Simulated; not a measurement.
## Molecular dynamics of K2Bi6F19, charge +1

The input (input.yaml):

```yaml
accuracy: low
crystal:
  lattice:
    - [0.0, 6.087742, 6.087742]
    - [6.087742, 0.0, 6.087742]
    - [6.087742, 6.087742, 0.0]
  atoms:
    - { symbol: K, position: [0.25658072, 0.21410376, 0.28727886] }
    - { symbol: K, position: [0.74553883, 0.71610973, 0.77768975] }
    - { symbol: Bi, position: [0.75436754, 0.25528178, 0.2634298] }
    - { symbol: Bi, position: [0.2469023, 0.7185814, 0.79750356] }
    - { symbol: Bi, position: [0.21514498, 0.74163819, 0.29198371] }
    - { symbol: Bi, position: [0.75816655, 0.24184569, 0.80408367] }
    - { symbol: Bi, position: [0.26294293, 0.21660812, 0.77927658] }
    - { symbol: Bi, position: [0.75087255, 0.71932525, 0.24993075] }
    - { symbol: F, position: [0.12279928, 0.5018721, 0.55803805] }
    - { symbol: F, position: [0.46120617, 0.88435697, 0.24362185] }
    - { symbol: F, position: [0.55691997, 0.12064371, 0.81190082] }
    - { symbol: F, position: [0.49080635, 0.80366081, 0.56292163] }
    - { symbol: F, position: [0.24437491, 0.40233589, 0.87240457] }
    - { symbol: F, position: [0.42874609, 0.24534854, 0.46197643] }
    - { symbol: F, position: [0.91453382, 0.48696686, 0.13121593] }
    - { symbol: F, position: [0.4612238, 0.44868262, 0.92510861] }
    - { symbol: F, position: [0.57810757, 0.54942056, 0.16906511] }
    - { symbol: F, position: [0.1402391, 0.7737219, 0.55529778] }
    - { symbol: F, position: [0.80714118, 0.33947176, 0.47832271] }
    - { symbol: F, position: [0.09242901, 0.09155583, 0.18764807] }
    - { symbol: F, position: [0.86452048, 0.88097075, 0.94067153] }
    - { symbol: F, position: [0.07901681, 0.08683004, 0.72288924] }
    - { symbol: F, position: [0.09377559, 0.63319225, 0.18379797] }
    - { symbol: F, position: [0.89009299, 0.86973298, 0.36444138] }
    - { symbol: F, position: [0.87636029, 0.35298368, 0.90397288] }
    - { symbol: F, position: [0.66608934, 0.14425061, 0.12723134] }
    - { symbol: F, position: [0.29950193, 0.83616855, 0.95535462] }
total_charge: 1
basis:
  ecutwfc: 420.0
kpoints:
  mp_grid: { grid: [1, 1, 1] }
hamiltonian:
  xc: pbe
scf:
  occupations: { method: fermi_dirac, width: 0.05 }
  lower_state_search: "off"
  max_iter: 74
md:
  timestep: 3.0
  n_steps: 200
  ensemble: nvt_langevin
  temperature: 1120.0
  initial_velocities: maxwell_boltzmann
  seed: 738108
  friction: 0.5
```

Launched with:

```bash
$ dft run input.yaml --threads 1 --pin off --max-ram 3072MiB --backend cpu --events-out ev --progress --plain --runs-dir out
```

It goes on from the last frame of an earlier run, with new velocities.

Output, in part (step lines):

```
md step     0: t =     0.00 fs  T =  1078.5 K  F+E_penalty+E_count = -92831.54289084 eV  E_kin = 3.764051 eV  (11 SCF iters)
md step     1: t =     3.00 fs  T =   950.6 K  F+E_penalty+E_count = -92831.42524995 eV  E_kin = 3.317491 eV  (9 SCF iters)
md step     2: t =     6.00 fs  T =  1284.4 K  F+E_penalty+E_count = -92831.33738545 eV  E_kin = 4.482411 eV  (9 SCF iters)
md step     3: t =     9.00 fs  T =  1263.9 K  F+E_penalty+E_count = -92831.34563112 eV  E_kin = 4.411081 eV  (9 SCF iters)
md step     4: t =    12.00 fs  T =  1177.9 K  F+E_penalty+E_count = -92831.44019946 eV  E_kin = 4.110945 eV  (9 SCF iters)
md step     5: t =    15.00 fs  T =   970.8 K  F+E_penalty+E_count = -92831.49023171 eV  E_kin = 3.387965 eV  (9 SCF iters)
md step     6: t =    18.00 fs  T =  1215.8 K  F+E_penalty+E_count = -92831.46669200 eV  E_kin = 4.243171 eV  (9 SCF iters)
md step     7: t =    21.00 fs  T =   993.9 K  F+E_penalty+E_count = -92831.46441877 eV  E_kin = 3.468621 eV  (9 SCF iters)
[... lines left out ...]
md step   200: t =   600.00 fs  T =  1038.1 K  F+E_penalty+E_count = -92830.28793093 eV  E_kin = 3.623026 eV  (9 SCF iters)
```

The steps, from the saved trajectory:

```json
{"time (fs)": "0.0", "T (K)": "1079", "potential energy less start (eV)": "0.000"}
{"time (fs)": "18.0", "T (K)": "1216", "potential energy less start (eV)": "0.076"}
{"time (fs)": "36.0", "T (K)": "1222", "potential energy less start (eV)": "0.041"}
{"time (fs)": "54.0", "T (K)": "1091", "potential energy less start (eV)": "0.009"}
{"time (fs)": "72.0", "T (K)": "1025", "potential energy less start (eV)": "0.100"}
{"time (fs)": "90.0", "T (K)": "1298", "potential energy less start (eV)": "0.124"}
{"time (fs)": "108.0", "T (K)": "1087", "potential energy less start (eV)": "0.276"}
{"time (fs)": "126.0", "T (K)": "1137", "potential energy less start (eV)": "0.571"}
{"time (fs)": "144.0", "T (K)": "1190", "potential energy less start (eV)": "0.501"}
{"time (fs)": "162.0", "T (K)": "1183", "potential energy less start (eV)": "1.016"}
{"time (fs)": "180.0", "T (K)": "1124", "potential energy less start (eV)": "0.938"}
{"time (fs)": "198.0", "T (K)": "1046", "potential energy less start (eV)": "0.748"}
{"time (fs)": "216.0", "T (K)": "1221", "potential energy less start (eV)": "0.539"}
{"time (fs)": "234.0", "T (K)": "1380", "potential energy less start (eV)": "0.671"}
{"time (fs)": "252.0", "T (K)": "1116", "potential energy less start (eV)": "0.686"}
{"time (fs)": "270.0", "T (K)": "929", "potential energy less start (eV)": "0.377"}
{"time (fs)": "288.0", "T (K)": "1108", "potential energy less start (eV)": "0.321"}
{"time (fs)": "306.0", "T (K)": "1264", "potential energy less start (eV)": "0.346"}
{"time (fs)": "324.0", "T (K)": "1378", "potential energy less start (eV)": "0.339"}
{"time (fs)": "342.0", "T (K)": "1282", "potential energy less start (eV)": "0.004"}
{"time (fs)": "360.0", "T (K)": "804", "potential energy less start (eV)": "0.060"}
{"time (fs)": "378.0", "T (K)": "976", "potential energy less start (eV)": "0.057"}
{"time (fs)": "396.0", "T (K)": "654", "potential energy less start (eV)": "0.080"}
{"time (fs)": "414.0", "T (K)": "1003", "potential energy less start (eV)": "0.144"}
{"time (fs)": "432.0", "T (K)": "827", "potential energy less start (eV)": "0.261"}
{"time (fs)": "450.0", "T (K)": "1026", "potential energy less start (eV)": "0.324"}
{"time (fs)": "468.0", "T (K)": "1409", "potential energy less start (eV)": "0.694"}
{"time (fs)": "486.0", "T (K)": "1361", "potential energy less start (eV)": "0.835"}
{"time (fs)": "504.0", "T (K)": "1051", "potential energy less start (eV)": "1.495"}
{"time (fs)": "522.0", "T (K)": "1238", "potential energy less start (eV)": "1.214"}
{"time (fs)": "540.0", "T (K)": "1363", "potential energy less start (eV)": "1.083"}
{"time (fs)": "558.0", "T (K)": "905", "potential energy less start (eV)": "1.327"}
{"time (fs)": "576.0", "T (K)": "946", "potential energy less start (eV)": "1.302"}
{"time (fs)": "594.0", "T (K)": "1192", "potential energy less start (eV)": "1.309"}
```

All steps were run. A run of 0.6 ps of so small a system gives no equilibrium averages. The friction is so strong that the motion is overdamped, so the time scale means little. Limits of this set-up: coarse k mesh, low accuracy level, charged cell in a uniform background, uncorrected.

Mean squared displacements from the first frame to the last, about the centre of mass: K 0.08 Å², Bi 0.03 Å², F 0.21 Å².

Last frame:

```xyz
27
Lattice="0.0000 6.0877 6.0877 6.0877 0.0000 6.0877 6.0877 6.0877 0.0000" Properties=species:S:1:pos:R:3
K 2.998 3.386 2.591
K 8.838 9.222 9.104
Bi 3.242 6.155 5.930
Bi 9.086 6.417 5.843
Bi 6.102 3.075 5.717
Bi 6.188 9.467 5.989
Bi 6.018 6.305 2.937
Bi 5.996 6.331 8.908
F 6.338 3.783 3.590
F 6.538 4.447 8.263
F 5.058 7.775 4.505
F 8.107 6.481 7.739
F 7.368 6.734 4.490
F 4.202 5.471 4.101
F 3.429 6.276 8.694
F 8.552 9.045 5.921
F 4.484 4.370 6.850
F 8.409 4.268 5.827
F 5.208 7.932 7.097
F 1.344 1.910 1.091
F 11.303 11.034 10.515
F 4.968 4.881 1.012
F 5.009 1.674 4.492
F 7.596 7.591 10.490
F 7.457 11.122 7.280
F 1.795 5.074 4.731
F 10.863 7.269 7.614
```

Run time: 14 min on 1 thread of Arm Neoverse V2 (shared host), peak memory 0.59 GiB.
